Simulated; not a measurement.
# H6OSSi2: a spread of methods and bases, part 2 of 2

Gaussian basis; the settings change from run to run. Earlier steps stand in the parts before.

**6. RPBE/aug-cc-pVTZ**

Set apart from the defaults: coordinates scaled by 1.12.

File in.yaml:

```yaml
crystal:
  periodic: [false, false, false]
  atoms:
    - {symbol: O, position_ang: [-1.966686, 0.752290, -0.929621]}
    - {symbol: Si, position_ang: [-1.001193, 0.856168, 0.643009]}
    - {symbol: Si, position_ang: [0.810365, -1.041796, 0.533326]}
    - {symbol: S, position_ang: [1.579252, -1.003965, -1.760552]}
    - {symbol: H, position_ang: [-1.408990, 0.397502, -1.780417]}
    - {symbol: H, position_ang: [-2.076347, 0.704671, 1.901592]}
    - {symbol: H, position_ang: [-0.215855, 2.324085, 0.793118]}
    - {symbol: H, position_ang: [0.160826, -2.565526, 0.693136]}
    - {symbol: H, position_ang: [2.081606, -0.876445, 1.597828]}
    - {symbol: H, position_ang: [2.130207, 0.395672, -1.688059]}
basis:
  gaussian: {orbitals: aug-cc-pVTZ}
hamiltonian: {xc: {name: RPBE}}
```

On the command line:

```sh
> dft run in.yaml --threads 2 --pin off --events-out ev --progress --plain --max-ram 4352MiB
```

Log:

```text
Functional definition: RPBE
  name "RPBE"
  cite "Hammer, Hansen & Nørskov, Phys. Rev. B 59, 7413 (1999) doi:10.1103/PhysRevB.59.7413"
  cite "Perdew, Burke & Ernzerhof, Phys. Rev. Lett. 77, 3865 (1996) doi:10.1103/PhysRevLett.77.3865"
  parameter kappa = 0.804
  parameter beta = 0.06672455060314922
  exchange = rpbe_x(kappa = kappa, mu = beta*pi^2/3)
  correlation = pbe_c(beta = beta)
1608 factors; their error is unknown
mean field evaluation 1: about -28728.0672 eV, gradient 6.1e1 eV
mean field evaluation 2: about -28611.8207 eV, gradient 1.8e2 eV
mean field evaluation 4: about -28733.8174 eV, gradient 1.7e1 eV
mean field evaluation 8: about -28734.7690 eV, gradient 2.8e-1 eV
mean field evaluation 16: about -28734.7341 eV, gradient 5.3e-4 eV
mean field -28734.73406311 eV, -1055.9819997171 hartree, gradient 3.1e-5 eV, S^2 0.000000; 0 other end points of the search recorded, 0 dependent functions left out
reference -28734.73414844 eV, -1055.9820028529 hartree; 29, 29 occupied and 305, 305 virtual orbitals, 1608 factors
Total energy: -28734.73414844 eV, -1055.9820028529 hartree
```

Wall time 7 s (2 threads of Arm Neoverse V2, shared host); peak memory 0.58 GiB.

**7. revPBE0/aug-cc-pVDZ**

Options: high accuracy.

File in.yaml:

```yaml
crystal:
  periodic: [false, false, false]
  atoms:
    - {symbol: O, position_ang: [-1.755969, 0.671687, -0.830019]}
    - {symbol: Si, position_ang: [-0.893922, 0.764436, 0.574115]}
    - {symbol: Si, position_ang: [0.723540, -0.930175, 0.476184]}
    - {symbol: S, position_ang: [1.410046, -0.896398, -1.571922]}
    - {symbol: H, position_ang: [-1.258027, 0.354912, -1.589658]}
    - {symbol: H, position_ang: [-1.853881, 0.629170, 1.697850]}
    - {symbol: H, position_ang: [-0.192728, 2.075076, 0.708141]}
    - {symbol: H, position_ang: [0.143595, -2.290648, 0.618871]}
    - {symbol: H, position_ang: [1.858576, -0.782540, 1.426632]}
    - {symbol: H, position_ang: [1.901970, 0.353279, -1.507195]}
basis:
  gaussian: {orbitals: aug-cc-pVDZ}
hamiltonian: {xc: {name: revPBE0}}
accuracy: high
```

Launched as before.

Log:

```text
Functional definition: revPBE0
  name "revPBE0"
  cite "Zhang & Yang, Phys. Rev. Lett. 80, 890 (1998) doi:10.1103/PhysRevLett.80.890"
  cite "Adamo & Barone, J. Chem. Phys. 110, 6158 (1999) doi:10.1063/1.478522"
  cite "Perdew, Burke & Ernzerhof, Phys. Rev. Lett. 77, 3865 (1996) doi:10.1103/PhysRevLett.77.3865"
  parameter a = 0.25
  parameter kappa = 1.245
  parameter beta = 0.06672455060314922
  exchange = (1 - a)*pbe_x(kappa = kappa, mu = beta*pi^2/3) + a*exact_x
  correlation = pbe_c(beta = beta)
3205 factors; integrals over basis functions are off by at most 3.3e-9 eV
mean field evaluation 1: about -28727.0746 eV, gradient 5.0e1 eV
mean field evaluation 2: about -28717.2784 eV, gradient 8.7e1 eV
mean field evaluation 4: about -28731.6034 eV, gradient 2.2e0 eV
mean field evaluation 8: about -28731.7282 eV, gradient 2.4e-1 eV
mean field evaluation 16: about -28731.7283 eV, gradient 2.8e-5 eV
mean field -28731.72834000 eV, -1055.8715414301 hartree, gradient 8.5e-9 eV, S^2 0.000000; 0 other end points of the search recorded, 0 dependent functions left out
reference -28731.72835026 eV, -1055.8715418073 hartree; 29, 29 occupied and 129, 129 virtual orbitals, 3205 factors
Total energy: -28731.72835026 eV, -1055.8715418073 hartree
```

Wall time 12 s (2 threads of Arm Neoverse V2, shared host); peak memory 0.85 GiB.

**8. wPBEh/def2-TZVP**

Set apart from the defaults: atoms shaken by 0.15 Å, finite nuclei.

File in.yaml:

```yaml
crystal:
  periodic: [false, false, false]
  atoms:
    - {symbol: O, position_ang: [-1.618390, 0.828223, -0.913001]}
    - {symbol: Si, position_ang: [-0.705514, 0.763200, 0.544403]}
    - {symbol: Si, position_ang: [0.734299, -0.942515, 0.376072]}
    - {symbol: S, position_ang: [1.611749, -0.879395, -1.536212]}
    - {symbol: H, position_ang: [-1.432597, 0.168897, -1.459888]}
    - {symbol: H, position_ang: [-1.777315, 0.711874, 2.007572]}
    - {symbol: H, position_ang: [-0.289227, 1.940704, 0.660515]}
    - {symbol: H, position_ang: [0.178994, -2.380688, 0.481146]}
    - {symbol: H, position_ang: [1.638735, -0.748894, 1.522518]}
    - {symbol: H, position_ang: [1.940736, 0.225068, -1.542306]}
basis:
  gaussian: {orbitals: def2-TZVP, nuclear_model: gaussian}
hamiltonian: {xc: {name: wPBEh}}
```

Same command.

Log:

```text
Functional definition: wPBEh
  name "wPBEh"
  cite "Heyd, Scuseria & Ernzerhof, J. Chem. Phys. 118, 8207 (2003) doi:10.1063/1.1564060"
  cite "Krukau, Vydrov, Izmaylov & Scuseria, J. Chem. Phys. 125, 224106 (2006) doi:10.1063/1.2404663"
  cite "Heyd & Scuseria, J. Chem. Phys. 120, 7274 (2004) doi:10.1063/1.1668634"
  cite "Ernzerhof & Perdew, J. Chem. Phys. 109, 3313 (1998) doi:10.1063/1.476928"
  cite "Perdew, Burke & Ernzerhof, Phys. Rev. Lett. 77, 3865 (1996) doi:10.1103/PhysRevLett.77.3865"
  parent pbe
  parameter a = 0.25
  parameter omega = 0.11/bohr
  exchange = wpbe_x - a*pbe_x_sr(omega) + a*exact_x_sr(omega)
  correlation = pbe_c
1222 factors; their error is unknown
89 factors; integrals over basis functions are off by at most 5.1e-7 eV
mean field evaluation 1: about -28719.9525 eV, gradient 5.6e1 eV
mean field evaluation 2: about -28702.3273 eV, gradient 1.1e2 eV
mean field evaluation 4: about -28725.1620 eV, gradient 4.2e0 eV
mean field evaluation 8: about -28725.3010 eV, gradient 2.7e-1 eV
mean field evaluation 16: about -28725.3010 eV, gradient 5.0e-5 eV
mean field -28725.30102241 eV, -1055.6353418652 hartree, gradient 5.0e-5 eV, S^2 0.000000; 0 other end points of the search recorded, 0 dependent functions left out
reference -28725.30106592 eV, -1055.6353434643 hartree; 29, 29 occupied and 149, 149 virtual orbitals, 1222 factors
Total energy: -28725.30106592 eV, -1055.6353434643 hartree
```

Run time: 2.8 s. Hardware: 2 threads of Arm Neoverse V2, shared host; peak memory 0.33 GiB.

**9. B2GP-PLYP/aug-cc-pVDZ**

This run has atoms shaken by 0.03 Å.

File in.yaml:

```yaml
crystal:
  periodic: [false, false, false]
  atoms:
    - {symbol: O, position_ang: [-1.747166, 0.594635, -0.770712]}
    - {symbol: Si, position_ang: [-0.878034, 0.792984, 0.567142]}
    - {symbol: Si, position_ang: [0.700284, -0.960145, 0.435018]}
    - {symbol: S, position_ang: [1.400811, -0.895129, -1.607828]}
    - {symbol: H, position_ang: [-1.246130, 0.322053, -1.615253]}
    - {symbol: H, position_ang: [-1.884402, 0.679600, 1.731405]}
    - {symbol: H, position_ang: [-0.149108, 2.121132, 0.632769]}
    - {symbol: H, position_ang: [0.132561, -2.294282, 0.555644]}
    - {symbol: H, position_ang: [1.861621, -0.803131, 1.417264]}
    - {symbol: H, position_ang: [1.881527, 0.417214, -1.465288]}
basis:
  gaussian: {orbitals: aug-cc-pVDZ}
hamiltonian: {xc: {name: B2GP-PLYP}}
```

Launched as before.

Log:

```text
Functional definition: B2GP-PLYP
  name "B2GP-PLYP"
  cite "Karton, Tarnopolsky, Lamère, Schatz & Martin, J. Phys. Chem. A 112, 12868 (2008) doi:10.1021/jp801805p"
  cite "Becke, Phys. Rev. A 38, 3098 (1988) doi:10.1103/PhysRevA.38.3098"
  cite "Lee, Yang & Parr, Phys. Rev. B 37, 785 (1988) doi:10.1103/PhysRevB.37.785"
  parameter a = 0.65
  parameter c = 0.36
  exchange = (1 - a)*b88_x + a*exact_x
  correlation = (1 - c)*lyp_c + c*(mp2_os + mp2_ss)
1559 factors; integrals over basis functions are off by at most 1.0e-3 eV
mean field evaluation 1: about -28710.6046 eV, gradient 4.2e1 eV
mean field evaluation 2: about -28710.7335 eV, gradient 4.2e1 eV
mean field evaluation 4: about -28714.1878 eV, gradient 2.8e0 eV
mean field evaluation 8: about -28714.2174 eV, gradient 1.4e-1 eV
mean field evaluation 16: about -28714.2175 eV, gradient 1.7e-4 eV
mean field -28714.21747123 eV, -1055.2280288720 hartree, gradient 4.2e-6 eV, S^2 0.000000; 0 other end points of the search recorded, 0 dependent functions left out
16 core orbitals not correlated: weight in the atoms' cores, before any rotation towards them, 1.000 or more for the frozen orbitals, at most 0.000 for the correlated occupied ones
reference -28714.21764361 eV, -1055.2280352068 hartree; 13, 13 occupied and 129, 129 virtual orbitals, 1559 factors
second order -17.77799233 eV of doubles, -0.00000000 eV of singles
Total energy: -28720.61772084 eV, -1055.4632337071 hartree
```

Wall time 6.5 s (2 threads of Arm Neoverse V2, shared host); peak memory 0.45 GiB.

**10. BLYP/def2-TZVPD**

Set apart from the defaults: finite nuclei, a point charge of -1.00 e beside it, D4 dispersion.

File in.yaml:

```yaml
crystal:
  periodic: [false, false, false]
  atoms:
    - {symbol: O, position_ang: [-1.755969, 0.671687, -0.830019]}
    - {symbol: Si, position_ang: [-0.893922, 0.764436, 0.574115]}
    - {symbol: Si, position_ang: [0.723540, -0.930175, 0.476184]}
    - {symbol: S, position_ang: [1.410046, -0.896398, -1.571922]}
    - {symbol: H, position_ang: [-1.258027, 0.354912, -1.589658]}
    - {symbol: H, position_ang: [-1.853881, 0.629170, 1.697850]}
    - {symbol: H, position_ang: [-0.192728, 2.075076, 0.708141]}
    - {symbol: H, position_ang: [0.143595, -2.290648, 0.618871]}
    - {symbol: H, position_ang: [1.858576, -0.782540, 1.426632]}
    - {symbol: H, position_ang: [1.901970, 0.353279, -1.507195]}
basis:
  gaussian: {orbitals: def2-TZVPD, nuclear_model: gaussian, point_charges: [{charge: -1.00, position_ang: [5.618, -0.301, 0.562]}]}
hamiltonian: {xc: {name: BLYP}, dispersion: d4}
```

Same command.

Log:

```text
Functional definition: BLYP
  name "BLYP"
  cite "Becke, Phys. Rev. A 38, 3098 (1988) doi:10.1103/PhysRevA.38.3098"
  cite "Lee, Yang & Parr, Phys. Rev. B 37, 785 (1988) doi:10.1103/PhysRevB.37.785"
  parameter beta = 0.0042
  parameter a = 0.04918
  parameter b = 0.132
  parameter c = 0.2533
  parameter d = 0.349
  exchange = b88_x(beta = beta)
  correlation = lyp_c(a = a, b = b, c = c, d = d)
1333 factors; their error is unknown
mean field evaluation 1: about -28730.3471 eV, gradient 6.8e1 eV
mean field evaluation 2: about -28679.1770 eV, gradient 1.6e2 eV
mean field evaluation 4: about -28738.1004 eV, gradient 1.0e1 eV
mean field evaluation 8: about -28738.3763 eV, gradient 2.2e-1 eV
mean field evaluation 16: about -28738.3568 eV, gradient 6.9e-5 eV
mean field -28738.35678649 eV, -1056.1151323458 hartree, gradient 3.4e-5 eV, S^2 0.000000; 0 other end points of the search recorded, 0 dependent functions left out
reference -28738.35724184 eV, -1056.1151490795 hartree; 29, 29 occupied and 197, 197 virtual orbitals, 1333 factors
Total energy: -28738.89630182 eV, -1056.1349591683 hartree
```

Run time: 4.1 s. Hardware: 2 threads of Arm Neoverse V2, shared host; peak memory 0.31 GiB.

**11. The runs in one table**

| level | charge | multiplicity | geometry | functions | energy (eV) | time |
| --- | --- | --- | --- | --- | --- | --- |
| r2SCAN50/STO-3G | 0 | 1 | relaxed | 38 | -28402.923 | 1.5 s |
| SVWN5/6-31++G** | 0 | 1 | shaken | 124 | -28615.103 | 1.1 s |
| B2GP-PLYP/aug-cc-pVTZ | 1 | 2 | relaxed | 334 | -28714.618 | 51 s |
| B97/cc-pVDZ | 0 | 1 | shaken | 98 | -28732.394 | 3.3 s |
| RPBE/aug-cc-pVTZ | 0 | 1 | scaled | 334 | -28734.734 | 7 s |
| revPBE0/aug-cc-pVDZ | 0 | 1 | relaxed | 158 | -28731.728 | 12 s |
| wPBEh/def2-TZVP | 0 | 1 | shaken | 178 | -28725.301 | 2.8 s |
| B2GP-PLYP/aug-cc-pVDZ | 0 | 1 | shaken | 158 | -28720.618 | 6.5 s |
| BLYP/def2-TZVPD | 0 | 1 | relaxed, point charge | 226 | -28738.896 | 4.1 s |

**12. What came out**

What follows sums up all 2 parts.

```
                                         quantity                        value
                                             runs                            9
                                         quickest       SVWN5/6-31++G**, 1.1 s
                                          slowest  B2GP-PLYP/aug-cc-pVTZ, 51 s
spread of total energies, same state and geometry                     328.8 eV
```

What this shows: Run time spans a factor of 44, from SVWN5/6-31++G** to B2GP-PLYP/aug-cc-pVTZ. The jobs differ in tasks and options as well as level. The totals spread over 329 eV; they can't be compared across methods or bases. At the PBE0-D4/def2-TZVP geometry and in the same state, runs without warnings or point charges leave forces up to 2.68 eV/Å (r2SCAN50/STO-3G), against 17.1 eV/Å where the atoms were moved.
